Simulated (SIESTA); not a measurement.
MoPd:

```
Pd Mo
1.0
     2.79390    0.00000    0.00000
    -1.39695    2.41958    0.00000
     0.00000    0.00000    4.56637
Pd Mo
1 1
Cartesian
  0.0000 1.6131 0.0000
  1.3969 0.8065 2.2832
```

The cell comes from a database or a generator and needn't be the stable form of this composition.

* Program: SIESTA 5.4.2
* Task: single point
* Functional: PBEsol
* Potentials or basis: PseudoDojo 0.4 standard (PBEsol files)
* Basis: DZP (energy shift 0.003 Ry; two zetas on semicore shells)
* Grid cutoff: 800 Ry
* Energy shift: 0.003 Ry
* k mesh: 11 × 11 × 6
* Occupations: fermi-dirac, width 0.05 eV
* Spin: no spin polarisation

On this cell: pressure -9.2 GPa; largest force under 0.003 eV/Å; band gap on the k mesh none (metal or under the smearing width).

The same run follows on a disturbed copy (atoms moved at random, drawn with an rms of 0.05 Å):

```xyz
2
Lattice="2.7939 0.0000 0.0000 -1.3969 2.4196 0.0000 0.0000 0.0000 4.5664" Properties=species:S:1:pos:R:3 pbc="T T T"
Pd   -0.0216    1.6076   -0.0311
Mo    1.3893    0.7968    2.2954
```

Question: What does the disturbed cell give?

Answer: The energy (extrapolated to zero smearing) moves by +4.3 meV/atom; pressure -9.0 GPa; largest force 0.382 eV/Å; band gap on the k mesh none (metal or under the smearing width).

Forces on the atoms (eV/Å):
```
Pd   0.051 -0.016  0.378
Mo  -0.050  0.016 -0.378
```

Stress tensor (GPa, compression positive):
```
-9.18  0.23  0.07
 0.23 -9.06 -0.02
 0.07 -0.02 -8.64
```

Caveats: the basis of atomic orbitals isn't converged, which shifts pressures, moduli and gaps.

Time and hardware: of two timed runs behind this (PBEsol single point; inputs of 2 atoms), the shorter needed 2.1 min of wall time and the longer 2.2 min, on one thread of Intel Xeon 6975P-C (Granite Rapids). Launch command of the longer: `siesta < MoPd.fdf > MoPd.out 2>&1`. The hosts were shared, so the times are rough.
